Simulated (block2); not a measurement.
# H2 (hydrogen): DMRG/6-31G

Aim: the vertical electron affinity of H2 (hydrogen) at DMRG/6-31G, from 2 runs. 

The results are computed with block2 0.5.4.

3 further runs of the same task are left out: 1 that didn't finish, 2 set aside as unsound or not needed.

**Experimental background.**

H₂ is two protons held by a single σ bond made of one electron pair, and its light nuclei make zero-point motion and isotopic mass matter in almost every measured energy. Coulomb explosion imaging of a supersonic jet gives an equilibrium distance of 1.34 a.u., from a Morse fit to the measured potential [9]. This is unusually short against the accepted value of about 1.4 a.u. and is a poor test of a calculated bond length.

The strength of the bond has been measured very precisely in D₂. Laser spectroscopy of a supersonic beam gives an adiabatic ionization energy of 124745.39374 ± 0.00003 cm⁻¹ between rovibrational ground levels, and a thermochemical cycle then gives D₀ = 36748.36228 ± 0.00003 cm⁻¹ for the centroid of the N = 0 level [5]. The static well depth of D₂ is greater than D₀ by the zero-point energy, roughly 0.19 eV. The static adiabatic ionization energy lies above the measured one by roughly 0.09 eV, because the ion is more weakly bound and has less zero-point energy.

Rotation of H₂ appears in the Raman spectrum of para-enriched gas at about 3 bar and room temperature, with lines at 355 (J = 0→2), 586 (1→3), 812 (2→4) and 1032 cm⁻¹ (3→5) [6]. High in the ground-state well, the v = 11 levels of H₂ with J = 1, 3, 4 and 5 lie at 32937.7554 ± 0.0016, 33186.4791 ± 0.0016, 33380.1025 ± 0.0033 and 33615.5371 ± 0.0018 cm⁻¹ above v = 0, J = 0; they were extracted from two-photon EF–X transitions using known EF level energies [7]. They test the anharmonic part of the potential, not a harmonic frequency.

Electronic excitation weakens the bond. In VUV absorption of D₂, the B state has its v = 0 and v = 1 levels (J = 0) at 90633.47 and 91575.79 cm⁻¹ above the ground level, each ± 0.03 cm⁻¹ [4], a much smaller vibrational spacing than in the ground state. The C ¹Πᵤ⁻ level with v = 0, J = 1 lies at 99424.672 ± 0.006 cm⁻¹, an earlier laser value quoted in [4]. The Q(1) line of the D–X (0,0) band of D₂ is at 113162.66 ± 0.06 cm⁻¹ [8].

Electron energy loss shows broader envelopes. Fits averaged over beam energies of 14–25 keV put the main excitation peak at 12.67 ± 0.02 eV in H₂ and 12.80 ± 0.04 eV in D₂, for gas at about 30 K [2]. A fit with three excitation peaks at 18.6 keV, on gas with 96 % D₂, gives 11.793 ± 0.020, 12.730 ± 0.005 and 14.875 ± 0.011 eV [3]. The two D₂ values near 12.8 eV are not the same quantity: the first is the only excitation peak in its fit, the second is one of three.

The closed shell interacts only weakly with rare gases. At room temperature, the second virial coefficient of the deuteron shielding of dilute D₂, after subtraction of an estimated bulk susceptibility term, is −0.55 ± 0.20 in He, 0.27 ± 0.09 in Ne and −3.78 ± 0.62 ppm mL/mol in Ar [1]. The Ne value is a small difference of two large terms and is opposite in sign to the calculated −0.38 ppm mL/mol, so its sign is not secure.

Sources

[1] "Weak intermolecular interactions in gas-phase NMR" (2011, arXiv:1107.5261)
[2] "Electron scattering on hydrogen and deuterium molecules at 14-25 keV by the "Troitsk nu-mass" experiment" (2016, arXiv:1603.04243)
[3] "Precision measurement of the electron energy-loss function in tritium and deuterium gas for the KATRIN experiment" (2021, arXiv:2105.06930)
[4] "VUV Fourier-transform absorption study of the Lyman and Werner bands in D2" (2012, arXiv:1204.3024)
[5] "Improved Ionization and Dissociation Energies of the Deuterium Molecule" (2022, arXiv:2202.00532)
[6] "Reconversion of Parahydrogen Gas in Surfactant-Coated Glass NMR Tubes" (2023, doi:10.3390/molecules28052329)
[7] "Precision measurements and test of molecular theory in highly excited vibrational states of H2 (v = 11)" (2016, doi:10.1007/s00340-016-6570-1)
[8] "VUV Spectroscopic Study of the D^1\Pi State of Molecular Deuterium" (2013, arXiv:1301.0415)
[9] "Determination of the He-He, Ne-Ne, Ar-Ar, and H$_{2}$ interaction potential by wave function imaging" (2018, arXiv:1802.02787)

The runs below aren't set against these values.

### Step 1. The system as given

H2 has 2 atoms, charge 0, and is taken as a singlet. As SMILES, `[H][H]`. The shape is that of a PBE0-D4/def2-TZVP optimisation.

Bond lengths: H1–H2 0.746 Å.

### Step 2. The energy at DMRG/6-31G

File mol.xyz:

```xyz
2
H2
H      0.319300    -0.099200     0.165500
H     -0.319300     0.099200    -0.165500
```

File dmrg.py:

```python
import numpy as np
from pyscf import dft, gto, mcscf, scf
from pyblock2._pyscf.ao2mo import integrals as itg
from pyblock2.driver.core import DMRGDriver, SymmetryTypes

mol = gto.M(atom="mol.xyz", basis="6-31g", spin=0, verbose=3)
print("basis functions               : %d" % (mol.nao))
mf = scf.RHF(mol)
mf.conv_tol = 1e-10
mf.max_cycle = 200
mf.kernel()
if not mf.converged:
    mf = mf.newton().run(mf.mo_coeff, mf.mo_occ)
print("reference energy              : %.10f" % (mf.e_tot))
# a few density functionals on the same geometry and basis
ks = dft.RKS(mol, xc="r2scan").set(conv_tol=1e-9, verbose=3).run()
if ks.converged:
    print("E(r2SCAN)                     : %.8f" % (ks.e_tot))
ks = dft.RKS(mol, xc="hse06").set(conv_tol=1e-9, verbose=3).run()
if ks.converged:
    print(f"E(HSE06)                      : {ks.e_tot:.8f}")
ks = dft.RKS(mol, xc="bhandhlyp").set(conv_tol=1e-9, verbose=3).run()
if ks.converged:
    print(f"E(BHLYP)                      : {ks.e_tot:.8f}")
ks = dft.RKS(mol, xc="tpssh").set(conv_tol=1e-9, verbose=3).run()
if ks.converged:
    print("E(TPSSh)                      : %.8f" % (ks.e_tot))
# natural orbitals of a stable UHF solution
uhf = scf.UHF(mol).run()
uhf.kernel(uhf.make_rdm1(uhf.stability()[0], uhf.mo_occ))
occ_no, mo = mcscf.addons.make_natural_orbitals(uhf)
mf.mo_coeff = mo
ncas, n_elec, spin, ecore, h1e, g2e, orb_sym = itg.get_rhf_integrals(mf, ncore=0, ncas=4, pg_symm=False, g2e_symm=1)
drv = DMRGDriver(scratch="./tmp", symm_type=SymmetryTypes.SU2, stack_mem=1500 << 20, n_threads=1)
# order the orbitals along the chain
idx = drv.orbital_reordering(h1e, g2e, method="gaopt")
print("orbital order:", idx.tolist())
h1e = h1e[np.ix_(idx, idx)]
g2e = g2e[np.ix_(idx, idx, idx, idx)]
orb_sym = np.array(orb_sym)[idx]
drv.initialize_system(n_sites=ncas, n_elec=n_elec, spin=spin, orb_sym=orb_sym)
mpo = drv.get_qc_mpo(h1e=h1e, g2e=g2e, ecore=ecore, iprint=1)
occs = np.array([1.9] * 1 + [0.1] * 3)[idx]
mps = drv.get_random_mps(tag="GS", bond_dim=50, nroots=1, occs=occs)
bond_dims = [50] * 4 + [100] * 4
noises = [0.0001] * 4 + [1e-05] * 4 + [0]
thrds = [1e-08] * 8
e = drv.dmrg(mpo, mps, n_sweeps=14, tol=1e-06, bond_dims=bond_dims, noises=noises, thrds=thrds, iprint=1)
ms, dws, es = drv.get_dmrg_results()
print("max discarded weight          : %.3e" % (dws[-1]))
print("final energy                  : %.10f" % (e))
dm1 = drv.get_1pdm(mps)
print("natural occupations           :", np.round(np.linalg.eigvalsh(dm1)[::-1], 5).tolist())
c_act = mf.mo_coeff[:, 0:4][:, idx]
dm_ao = c_act @ dm1 @ c_act.T
print("dipole / D                    :", np.round(scf.hf.dip_moment(mol, dm_ao, verbose=0), 4).tolist())
print("largest bipartite entropy     : %.4f" % (max(drv.get_bipartite_entanglement(mps))))
csf, coef = drv.get_csf_coefficients(mps, cutoff=0.1, iprint=1)
print(f"leading coefficient squared   : {np.max(np.abs(coef)) ** 2:.4f}")
# exact diagonalisation in the same space
ci = mcscf.CASCI(mf, 4, (1, 1))
ci.fix_spin_(ss=0)
ci.fcisolver.conv_tol = 1e-10
ci.fcisolver.max_cycle = 200
ci.kernel()
print(f"FCI energy                    : {ci.e_tot:.10f}")
```

Launch:

```bash
$ python dmrg.py
```

Output:

```text
basis functions               : 4
converged SCF energy = -1.1266418340946
reference energy              : -1.1266418341
converged SCF energy = -1.16678573223834
E(r2SCAN)                     : -1.16678573
converged SCF energy = -1.16414302551421
E(HSE06)                      : -1.16414303
converged SCF energy = -1.16488928952632
E(BHLYP)                      : -1.16488929
converged SCF energy = -1.17477310567567
E(TPSSh)                      : -1.17477311
converged SCF energy = -1.12664183409464  <S^2> = -1.3322676e-15  2S+1 = 1
<class 'pyscf.scf.uhf.UHF'> wavefunction is stable in the internal stability analysis
converged SCF energy = -1.12664183409464  <S^2> = -1.7763568e-15  2S+1 = 1
orbital order: [3, 2, 0, 1]
integral symmetrize error =  0.0
integral cutoff error =  0.0
mpo terms =        215

[... 28 lines left out ...]
Sweep =    6 | Direction =  forward | Bond dimension =  100 | Noise =  1.00e-05 | Dav threshold =  1.00e-08
Time elapsed =      0.086 | E =      -1.1516978451 | DE = 0.00e+00 | DW = 0.00000e+00

Sweep =    7 | Direction = backward | Bond dimension =  100 | Noise =  1.00e-05 | Dav threshold =  1.00e-08
Time elapsed =      0.111 | E =      -1.1516978451 | DE = -4.44e-16 | DW = 0.00000e+00

Sweep =    8 | Direction =  forward | Bond dimension =  100 | Noise =  0.00e+00 | Dav threshold =  1.00e-07
Time elapsed =      0.130 | E =      -1.1516978451 | DE = 2.22e-16 | DW = 9.87801e-21

max discarded weight          : 9.878e-21
final energy                  : -1.1516978451
natural occupations           : [1.97087, 0.02382, 0.00506, 0.00026]
dipole / D                    : [0.0002, -0.0001, 0.0001]
largest bipartite entropy     : 0.0590
mps center changed (temporarily)
DTRIE T =      0.000
Number of CSF =          1 (cutoff =       0.1)
Sum of weights of included CSF =    0.985367205578715

CSF          0 0020  =   -0.992656640323690
leading coefficient squared   : 0.9854
CASCI E = -1.15169784807670  E(CI) = -1.86091208943027  S^2 = 0.0000000
FCI energy                    : -1.1516978481
```

It took 4.8 s on 1 thread of Intel Xeon at 2.50GHz (Skylake/Cascade Lake), shared host; peak memory 0.26 GiB.

### Step 3. The doublet anion: a single-point energy at DMRG/6-31G

mol.xyz is that of step 2.

File dmrg.py:

```python
import numpy as np
from pyscf import cc, dft, gto, mcscf, mp, scf
from pyblock2._pyscf.ao2mo import integrals as itg
from pyblock2.driver.core import DMRGDriver, SymmetryTypes

mol = gto.M(atom="mol.xyz", basis="6-31g", charge=-1, spin=1, verbose=4, max_memory=2000)
print("basis functions = %d" % (mol.nao))
mf = scf.ROHF(mol)
mf.conv_tol = 1e-10
mf.max_cycle = 200
mf.kernel()
if not mf.converged:
    mf = mf.newton().run(mf.mo_coeff, mf.mo_occ)
print(f"reference energy = {mf.e_tot:.10f}")
# single-reference ladder for comparison
ref = scf.UHF(mol).run(mf.make_rdm1(), conv_tol=1e-10)
pt = mp.MP2(ref, frozen=0).run()
mycc = cc.CCSD(ref, frozen=0)
mycc.max_cycle = 150
mycc.kernel()
print("MP2 total energy = %.10f" % (pt.e_tot))
if mycc.converged:
    print(f"E(CCSD) = {mycc.e_tot:.10f}")
    print("CCSD(T) total energy = %.10f" % (mycc.e_tot + mycc.ccsd_t()))
# a few density functionals on the same geometry and basis
ks = dft.UKS(mol, xc="r2scan").set(conv_tol=1e-9, verbose=3).run(mf.make_rdm1())
if ks.converged:
    print(f"E(r2SCAN) = {ks.e_tot:.8f}")
ks = dft.UKS(mol, xc="hse06").set(conv_tol=1e-9, verbose=3).run(mf.make_rdm1())
if ks.converged:
    print(f"E(HSE06) = {ks.e_tot:.8f}")
ks = dft.UKS(mol, xc="bhandhlyp").set(conv_tol=1e-9, verbose=3).run(mf.make_rdm1())
if ks.converged:
    print(f"E(BHLYP) = {ks.e_tot:.8f}")
ks = dft.UKS(mol, xc="tpssh").set(conv_tol=1e-9, verbose=3).run(mf.make_rdm1())
if ks.converged:
    print(f"E(TPSSh) = {ks.e_tot:.8f}")
# CCSD natural orbitals
occ_no, mo = mcscf.addons.make_natural_orbitals(cc.CCSD(mf.to_uhf(), frozen=0).run())
mf.mo_coeff = mo
ncas, n_elec, spin, ecore, h1e, g2e, orb_sym = itg.get_rhf_integrals(mf, ncore=0, ncas=4, pg_symm=False, g2e_symm=8)
driver = DMRGDriver(scratch="./tmp", symm_type=SymmetryTypes.SU2, stack_mem=1500 << 20, n_threads=1)
driver.initialize_system(n_sites=ncas, n_elec=n_elec, spin=spin, orb_sym=orb_sym)
mpo = driver.get_qc_mpo(h1e=h1e, g2e=g2e, ecore=ecore, iprint=1)
occs = np.array([1.7] * 1 + [1.0] * 1 + [0.3] * 2)
ket = driver.get_random_mps(tag="GS", bond_dim=25, nroots=1, occs=occs)
bond_dims = [25] * 2 + [50] * 3 + [75] * 2 + [100] * 4
noises = [0.001] * 2 + [0.0001] * 3 + [0.0001] * 2 + [1e-05] * 4 + [0]
thrds = [1e-09] * 11
e = driver.dmrg(mpo, ket, n_sweeps=17, tol=1e-06, bond_dims=bond_dims, noises=noises, thrds=thrds, iprint=2)
ms, dws, es = driver.get_dmrg_results()
print("discarded weight = %.3e" % (dws[-1]))
print("E(final) = %.10f" % (e))
dm1 = driver.get_1pdm(ket)
print("NOONs =", np.round(np.linalg.eigvalsh(dm1)[::-1], 5).tolist())
c_act = mf.mo_coeff[:, 0:4]
dm_ao = c_act @ dm1 @ c_act.T
print("dipole / D =", np.round(scf.hf.dip_moment(mol, dm_ao, verbose=0), 4).tolist())
print(f"largest bipartite entropy = {max(driver.get_bipartite_entanglement(ket)):.4f}")
csf, coef = driver.get_csf_coefficients(ket, cutoff=0.1, iprint=1)
print(f"c0^2 = {np.max(np.abs(coef)) ** 2:.4f}")
# FCI check
ci = mcscf.CASCI(mf, 4, (2, 1))
ci.fix_spin_(ss=0.75)
ci.fcisolver.conv_tol = 1e-10
ci.fcisolver.max_cycle = 200
ci.kernel()
print("FCI energy = %.10f" % (ci.e_tot))
```

Launch:

```bash
$ python dmrg.py
```

Output:

```text
[INPUT] verbose = 4
[INPUT] num. atoms = 2
[INPUT] num. electrons = 3
[INPUT] charge = -1
[INPUT] spin (= nelec alpha-beta = 2S) = 1
[INPUT] symmetry False subgroup None
[INPUT] Mole.unit = angstrom
[INPUT] Symbol           X                Y                Z      unit          X                Y                Z       unit  Magmom
[INPUT]  1 H      0.319300000000  -0.099200000000   0.165500000000 AA    0.603389551574  -0.187460831557   0.312749673616 Bohr   0.0
[INPUT]  2 H     -0.319300000000   0.099200000000  -0.165500000000 AA   -0.603389551574   0.187460831557  -0.312749673616 Bohr   0.0

nuclear repulsion = 0.709214241353574
number of shells = 4
number of NR pGTOs = 8
number of NR cGTOs = 4
basis = 6-31g
ecp = {}
CPU time:         1.09
basis functions = 4

[... 111 lines left out ...]
MP2 total energy = -0.9099317752
[... 78 lines left out ...]
integral cutoff error =  0.0
[... 44 lines left out ...]
 --> Site =    2-   3 .. Mmps =   13 Ndav =   1 E =     -0.9146686275 Error = 6.59e-28 FLOPS = 7.34e+06 Tdav = 0.00 T = 0.01
[... 35 lines left out ...]
 <-- Site =    0-   1 .. Mmps =   18 Ndav =   1 E =     -0.9146686275 Error = 0.00e+00 FLOPS = 1.24e+07 Tdav = 0.00 T = 0.00
[... 35 lines left out ...]
 --> Site =    2-   3 .. Mmps =   14 Ndav =   1 E =     -0.9146686275 Error = 3.51e-28 FLOPS = 2.07e+07 Tdav = 0.00 T = 0.01
[... 21 lines left out ...]
 --> Site =    0-   1 .. Mmps =    4 Ndav =   1 E =     -0.9146686275 Error = 0.00e+00 FLOPS = 1.39e+06 Tdav = 0.00 T = 0.01
 --> Site =    1-   2 .. Mmps =   11 Ndav =   1 E =     -0.9146686275 Error = 0.00e+00 FLOPS = 1.10e+07 Tdav = 0.00 T = 0.01
 --> Site =    2-   3 .. Mmps =   14 Ndav =   1 E =     -0.9146686275 Error = 1.62e-28 FLOPS = 1.44e+07 Tdav = 0.00 T = 0.01
[... 9 lines left out ...]
 <-- Site =    2-   3 .. Mmps =    3 Ndav =   1 E =     -0.9146686275 Error = 0.00e+00 FLOPS = 9.78e+06 Tdav = 0.00 T = 0.01
 <-- Site =    1-   2 .. Mmps =    8 Ndav =   1 E =     -0.9146686275 Error = 0.00e+00 FLOPS = 1.10e+07 Tdav = 0.00 T = 0.01
 <-- Site =    0-   1 .. Mmps =    6 Ndav =   1 E =     -0.9146686275 Error = 7.72e-21 FLOPS = 1.05e+07 Tdav = 0.00 T = 0.01
[... 8 lines left out ...]
discarded weight = 7.725e-21
E(final) = -0.9146686275
NOONs = [1.98568, 0.99928, 0.00861, 0.00644]
dipole / D = [-0.0, 0.0, -0.0]
largest bipartite entropy = 0.0586
DTRIE T =      0.000
Number of CSF =          1 (cutoff =       0.1)
Sum of weights of included CSF =    0.991658289134230

CSF          0 2-00  =   -0.995820410081170
c0^2 = 0.9917

******** <class 'pyscf.mcscf.casci.CASCI'> ********
CAS (2e+1e, 4o), ncore = 0, nvir = 0
natorb = False
canonicalization = True
sorting_mo_energy = False
max_memory 2000 MB (current use 271 MB)
******** <class 'pyscf.fci.addons.SpinPenaltyFCISolver'> ********
max. cycles = 200
conv_tol = 1e-10
davidson only = True
linear dependence = 1e-12
level shift = 0.001
max iter space = 12
max_memory 2000 MB
nroots = 1
pspace_size = 400
spin = None
Density matrix diagonal elements [1.98567549 0.9992797  0.00860835 0.00643647]
CASCI converged
CASCI E = -0.914668627560617  E(CI) = -1.62388286891419  S^2 = 0.7500000
FCI energy = -0.9146686276
```

It took 6.6 s on 1 thread of Intel Xeon at 2.50GHz (Skylake/Cascade Lake), shared host; peak memory 0.26 GiB.

### Step 4. Results

At DMRG/6-31G:

| quantity | value |
| --- | --- |
| run 1, DMRG/6-31G: total energy | -1.15170 Eh |
| run 1, DMRG/6-31G: dipole moment (of the density that the program reports) | 0.00 D |
| doublet anion: total energy | -0.91467 Eh |
| vertical electron affinity (to the doublet anion) | -6.450 eV |

In words: The anion lies 6.45 eV (149 kcal/mol) above the neutral: the electron isn't bound at this level, and such a value depends on the basis. Without diffuse functions anions come out too high.
